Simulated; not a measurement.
# C₃H₉NSi: one molecule under many settings, part 2 of 2

Gaussian basis; the settings change from run to run. The steps go on from the part before.

**6. BHLYP/cc-pVDZ**

Options: D4 dispersion, the search for lower states set to off.

Input file in.yaml:

```yaml
crystal:
  periodic: [false, false, false]
  atoms:
    - {symbol: C, position_ang: [-1.053573, -0.235429, 0.669593]}
    - {symbol: C, position_ang: [0.332433, 0.358657, 0.482634]}
    - {symbol: C, position_ang: [1.425375, -0.644233, 0.862558]}
    - {symbol: Si, position_ang: [0.790257, 1.103766, -1.233173]}
    - {symbol: N, position_ang: [-0.631626, 0.767748, -2.116308]}
    - {symbol: H, position_ang: [-1.202286, -0.588868, 1.695845]}
    - {symbol: H, position_ang: [-1.846221, 0.489439, 0.461959]}
    - {symbol: H, position_ang: [-1.207511, -1.100407, 0.015136]}
    - {symbol: H, position_ang: [0.436739, 1.220815, 1.160804]}
    - {symbol: H, position_ang: [1.379439, -1.537106, 0.230246]}
    - {symbol: H, position_ang: [2.428137, -0.220427, 0.753010]}
    - {symbol: H, position_ang: [1.316781, -0.976523, 1.900179]}
    - {symbol: H, position_ang: [-1.458988, 0.304655, -1.768202]}
    - {symbol: H, position_ang: [-0.721956, 1.028815, -3.085479]}
basis:
  gaussian: {orbitals: cc-pVDZ}
hamiltonian: {xc: {name: BHLYP}, dispersion: d4}
scf: {lower_state_search: off}
```

Run with:

```console
> dft run in.yaml --threads 4 --pin off --events-out ev --progress --plain --max-ram 10444MiB
```

The log of the run, shortened:

```text
Functional definition: BHLYP
  name "BHLYP"
  cite "Becke, J. Chem. Phys. 98, 1372 (1993) doi:10.1063/1.464304"
  cite "Becke, Phys. Rev. A 38, 3098 (1988) doi:10.1103/PhysRevA.38.3098"
  cite "Lee, Yang & Parr, Phys. Rev. B 37, 785 (1988) doi:10.1103/PhysRevB.37.785"
[...]
1668 factors; their error is unknown
[...]
mean field -12622.30844272 eV, -463.8612795622 hartree, gradient 4.2e-6 eV, S^2 0.000000; 0 other end points of the search recorded, 0 dependent functions left out
reference -12622.30861153 eV, -463.8612857655 hartree; 24, 24 occupied and 95, 95 virtual orbitals, 1668 factors
Total energy: -12622.68255581 eV, -463.8750279644 hartree
Checks for a lower state left out: stability, starts, cluster_reference, orbital_swaps, neighbouring_geometries, increment
```

Wall time 0.8 s (4 threads of Arm Neoverse V2, shared host).

**7. wB97/cc-pVTZ-DK**

in.yaml, as its differences from that of step 6:

```diff
@@ -18,4 +18,3 @@
 basis:
-  gaussian: {orbitals: cc-pVDZ}
-hamiltonian: {xc: {name: BHLYP}, dispersion: d4}
-scf: {lower_state_search: off}
+  gaussian: {orbitals: cc-pVTZ-DK}
+hamiltonian: {xc: {name: wB97}}
```

Launched as before.

The log of the run, shortened:

```text
Functional definition: wB97
  name "wB97"
  cite "Chai & Head-Gordon, J. Chem. Phys. 128, 084106 (2008) doi:10.1063/1.2834918"
  cite "Becke, J. Chem. Phys. 107, 8554 (1997) doi:10.1063/1.475007"
[...]
  # The coefficients of nought are those of the uniform gas.
[...]
      + integral(e_c_pw_opposite_spin*poly(b97_u_opposite, 1, cos1, cos2, cos3, cos4))
1482 factors; their error is unknown
503 factors; integrals over basis functions are off by at most 2.2e-5 eV
[...]
mean field -12644.86990561 eV, -464.6903980304 hartree, gradient 2.9e-5 eV, S^2 0.000000; 0 other end points of the search recorded, 0 dependent functions left out
reference -12644.86989445 eV, -464.6903976204 hartree; 24, 24 occupied and 256, 256 virtual orbitals, 1482 factors
Total energy: -12644.86989445 eV, -464.6903976204 hartree
Relativity: scalar
```

Run time: 7.5 s. Hardware: 4 threads of Arm Neoverse V2, shared host; peak memory 0.64 GiB.

**8. revPBE0/aug-pcseg-2**

Set apart from the defaults: unrestricted orbitals, the search for lower states set to full.

in.yaml, as its differences from that of step 7:

```diff
@@ -18,3 +18,6 @@
 basis:
-  gaussian: {orbitals: cc-pVTZ-DK}
-hamiltonian: {xc: {name: wB97}}
+  gaussian: {orbitals: aug-pcseg-2}
+magnetization: {spin_polarized: true, initial_magnetization: 0}
+hamiltonian: {xc: {name: revPBE0}}
+scf: {lower_state_search: full}
+output: {forces: true}
```

Launched as before.

The log of the run, shortened:

```text
Functional definition: revPBE0
  name "revPBE0"
  cite "Zhang & Yang, Phys. Rev. Lett. 80, 890 (1998) doi:10.1103/PhysRevLett.80.890"
  cite "Adamo & Barone, J. Chem. Phys. 110, 6158 (1999) doi:10.1063/1.478522"
  cite "Perdew, Burke & Ernzerhof, Phys. Rev. Lett. 77, 3865 (1996) doi:10.1103/PhysRevLett.77.3865"
[...]
1689 factors; their error is unknown
[...]
mean field -12624.08745637 eV, -463.9266571078 hartree, gradient 9.0e-6 eV, S^2 0.000000; 1 other end points of the search recorded, 0 dependent functions left out
[...]
reference -12624.08752825 eV, -463.9266597494 hartree; 24, 24 occupied and 417, 417 virtual orbitals, 1689 factors
Total energy: -12624.08752825 eV, -463.9266597494 hartree
Atom 0 at    -1.053573    -0.235429     0.669593 Å, force    -0.160481    -0.062140     0.032935 eV/Å
[...]
Atom 4 at    -0.631626     0.767748    -2.116308 Å, force    -0.116451    -0.008532    -0.126861 eV/Å
Atom 5 at    -1.202286    -0.588868     1.695845 Å, force    -0.007805     0.003629    -0.006368 eV/Å
Atom 6 at    -1.846221     0.489439     0.461959 Å, force     0.000156    -0.018987     0.017430 eV/Å
Atom 7 at    -1.207511    -1.100407     0.015136 Å, force    -0.012930     0.010696     0.025454 eV/Å
Atom 8 at     0.436739     1.220815     1.160804 Å, force    -0.001142    -0.005665     0.000812 eV/Å
Atom 9 at     1.379439    -1.537106     0.230246 Å, force     0.013467     0.003694     0.019158 eV/Å
Atom 10 at     2.428137    -0.220427     0.753010 Å, force    -0.005020    -0.015725     0.011190 eV/Å
Atom 11 at     1.316781    -0.976523     1.900179 Å, force     0.013718    -0.001667    -0.009397 eV/Å
Atom 12 at    -1.458988     0.304655    -1.768202 Å, force     0.030776     0.030970    -0.055256 eV/Å
Atom 13 at    -0.721956     1.028815    -3.085479 Å, force    -0.017822    -0.015402     0.026229 eV/Å
Dipole moment:    -0.375335    -0.147039     0.006305 e Å
```

Wall time 43 s (4 threads of Arm Neoverse V2, shared host); peak memory 3 GiB.

Largest force 0.175 eV/Å, dipole 1.94 D, ⟨S²⟩ 0.000.

**9. r2SCAN/def2-TZVP**

This run has atoms shaken by 0.08 Å.

Input file in.yaml:

```yaml
crystal:
  periodic: [false, false, false]
  atoms:
    - {symbol: C, position_ang: [-1.108653, -0.205247, 0.822019]}
    - {symbol: C, position_ang: [0.264034, 0.443683, 0.423295]}
    - {symbol: C, position_ang: [1.352128, -0.628513, 0.861871]}
    - {symbol: Si, position_ang: [0.760887, 1.124454, -1.262367]}
    - {symbol: N, position_ang: [-0.609432, 0.711207, -2.139441]}
    - {symbol: H, position_ang: [-1.204328, -0.665732, 1.716013]}
    - {symbol: H, position_ang: [-1.750081, 0.564553, 0.379708]}
    - {symbol: H, position_ang: [-1.268369, -1.032623, -0.002671]}
    - {symbol: H, position_ang: [0.288851, 1.240102, 1.169846]}
    - {symbol: H, position_ang: [1.461075, -1.506253, 0.226578]}
    - {symbol: H, position_ang: [2.296207, -0.193437, 0.801243]}
    - {symbol: H, position_ang: [1.354542, -0.887814, 1.934417]}
    - {symbol: H, position_ang: [-1.417094, 0.462616, -1.764369]}
    - {symbol: H, position_ang: [-0.821732, 0.890595, -2.918456]}
basis:
  gaussian: {orbitals: def2-TZVP}
hamiltonian: {xc: {name: r2SCAN}}
```

Same command.

The log of the run:

```text
Functional definition: r2SCAN
  name "r2SCAN"
  cite "Furness, Kaplan, Ning, Perdew & Sun, J. Phys. Chem. Lett. 11, 8208 (2020) doi:10.1021/acs.jpclett.0c02405"
  cite "Furness, Kaplan, Ning, Perdew & Sun, J. Phys. Chem. Lett. 11, 9248 (2020) doi:10.1021/acs.jpclett.0c03077"
  parent r2scan
  parameter k0 = 0.174
  parameter k1 = 0.065
  parameter a1 = 4.9479
  exchange = r2scan_x(k0 = k0, k1 = k1, a1 = a1)
  correlation = r2scan_c
1343 factors; their error is unknown
mean field evaluation 1: about -12599.5407 eV, gradient 1.0e2 eV
mean field evaluation 2: about -12548.9797 eV, gradient 1.6e2 eV
mean field evaluation 4: about -12620.5572 eV, gradient 1.6e1 eV
mean field evaluation 8: about -12621.1836 eV, gradient 1.1e-1 eV
mean field evaluation 16: about -12621.1456 eV, gradient 2.2e-3 eV
mean field -12621.14563013 eV, -463.8185469874 hartree, gradient 1.4e-5 eV, S^2 0.000000; 0 other end points of the search recorded, 0 dependent functions left out
reference -12621.14564245 eV, -463.8185474401 hartree; 24, 24 occupied and 191, 191 virtual orbitals, 1343 factors
Total energy: -12621.14564245 eV, -463.8185474401 hartree
```

It took 3.6 s on 4 threads of Arm Neoverse V2, shared host; peak memory 0.29 GiB.

**10. wB97X-V/pcseg-2**

Options: unrestricted orbitals.

Input file in.yaml:

```yaml
crystal:
  periodic: [false, false, false]
  atoms:
    - {symbol: C, position_ang: [-1.053573, -0.235429, 0.669593]}
    - {symbol: C, position_ang: [0.332433, 0.358657, 0.482634]}
    - {symbol: C, position_ang: [1.425375, -0.644233, 0.862558]}
    - {symbol: Si, position_ang: [0.790257, 1.103766, -1.233173]}
    - {symbol: N, position_ang: [-0.631626, 0.767748, -2.116308]}
    - {symbol: H, position_ang: [-1.202286, -0.588868, 1.695845]}
    - {symbol: H, position_ang: [-1.846221, 0.489439, 0.461959]}
    - {symbol: H, position_ang: [-1.207511, -1.100407, 0.015136]}
    - {symbol: H, position_ang: [0.436739, 1.220815, 1.160804]}
    - {symbol: H, position_ang: [1.379439, -1.537106, 0.230246]}
    - {symbol: H, position_ang: [2.428137, -0.220427, 0.753010]}
    - {symbol: H, position_ang: [1.316781, -0.976523, 1.900179]}
    - {symbol: H, position_ang: [-1.458988, 0.304655, -1.768202]}
    - {symbol: H, position_ang: [-0.721956, 1.028815, -3.085479]}
basis:
  gaussian: {orbitals: pcseg-2}
magnetization: {spin_polarized: true, initial_magnetization: 0}
hamiltonian: {xc: {name: wB97X-V}}
output: {forces: true}
```

The command is unchanged.

The log of the run, shortened:

```text
Functional definition: wB97X-V
  name "wB97X-V"
  cite "Mardirossian & Head-Gordon, Phys. Chem. Chem. Phys. 16, 9904 (2014) doi:10.1039/C3CP54374A"
  cite "Becke, J. Chem. Phys. 107, 8554 (1997) doi:10.1063/1.475007"
  cite "Vydrov & Van Voorhis, J. Chem. Phys. 133, 244103 (2010) doi:10.1063/1.3521275"
[...]
      + integral(e_c_pw_opposite_spin*poly(b97_u_opposite, cos0, cos1)) + vv10(b, c)
1358 factors; their error is unknown
381 factors; integrals over basis functions are off by at most 8.8e-6 eV
[...]
mean field -12624.95967675 eV, -463.9587106155 hartree, gradient 3.3e-5 eV, S^2 0.000000; 0 other end points of the search recorded, 0 dependent functions left out
[...]
reference -12624.95967413 eV, -463.9587105192 hartree; 24, 24 occupied and 256, 256 virtual orbitals, 1358 factors
Total energy: -12624.95967413 eV, -463.9587105192 hartree
[...]
Atom 4 at    -0.631626     0.767748    -2.116308 Å, force    -0.035253    -0.010325    -0.013297 eV/Å
Atom 5 at    -1.202286    -0.588868     1.695845 Å, force     0.009651     0.002071     0.008742 eV/Å
Atom 6 at    -1.846221     0.489439     0.461959 Å, force    -0.010060     0.010117    -0.002313 eV/Å
Atom 7 at    -1.207511    -1.100407     0.015136 Å, force     0.001305    -0.013509    -0.013006 eV/Å
Atom 8 at     0.436739     1.220815     1.160804 Å, force    -0.002889    -0.003165     0.022740 eV/Å
Atom 9 at     1.379439    -1.537106     0.230246 Å, force    -0.004323    -0.021308    -0.014273 eV/Å
Atom 10 at     2.428137    -0.220427     0.753010 Å, force     0.011917     0.004228     0.005183 eV/Å
Atom 11 at     1.316781    -0.976523     1.900179 Å, force     0.000259    -0.005044     0.003040 eV/Å
Atom 12 at    -1.458988     0.304655    -1.768202 Å, force     0.014606     0.015216    -0.028487 eV/Å
Atom 13 at    -0.721956     1.028815    -3.085479 Å, force    -0.015339    -0.001675    -0.013395 eV/Å
Dipole moment:    -0.374885    -0.141486    -0.000569 e Å
```

Run time: 18 s. Hardware: 4 threads of Arm Neoverse V2, shared host; peak memory 1.3 GiB.

Largest force 0.303 eV/Å, dipole 1.92 D, ⟨S²⟩ 0.000.

**11. The runs in one table**

```
              level  charge  multiplicity  geometry  functions  energy (eV)   time
       SPW92/6-31G*       1             2    scaled         97   -12541.499  1.1 s
     BCCD(T)/6-31G*       1             2   relaxed         97   -12588.920   23 s
wB97X-V/aug-cc-pVTZ       0             1    shaken        441   -12624.605   23 s
CAM-B3LYP/6-31++G**       0             1   relaxed        153   -12622.866  3.1 s
      BHLYP/cc-pVDZ       0             1   relaxed        119   -12622.683  0.8 s
    wB97/cc-pVTZ-DK       0             1   relaxed        280   -12644.870  7.5 s
revPBE0/aug-pcseg-2       0             1   relaxed        441   -12624.088   43 s
   r2SCAN/def2-TZVP       0             1    shaken        215   -12621.146  3.6 s
    wB97X-V/pcseg-2       0             1   relaxed        280   -12624.960   18 s
```

**12. What came out**

The summary covers parts 1 to 2.

| quantity | value |
| --- | --- |
| runs | 9 |
| quickest | BHLYP/cc-pVDZ, 0.8 s |
| slowest | revPBE0/aug-pcseg-2, 43 s |
| spread of total energies, same state and geometry | 22.2 eV |
| dipole, same state and geometry | 1.89 to 1.94 D |

revPBE0/aug-pcseg-2 took 53 times as long as BHLYP/cc-pVDZ. The jobs differ in tasks and options as well as level. The totals spread over 22 eV; they can't be compared across methods or bases. Some of these runs are scalar-relativistic and others not, which shifts the totals of all-electron atoms past neon by eV; core potentials, where a basis has them, take the core out of the total altogether. At the PBE0-D4/def2-TZVP geometry and in the same state, runs without warnings or point charges leave forces up to 0.34 eV/Å (CAM-B3LYP/6-31++G**), against 3.1 eV/Å where the atoms were moved. At that geometry and state the dipole changes by 2 % between the lowest and highest value.
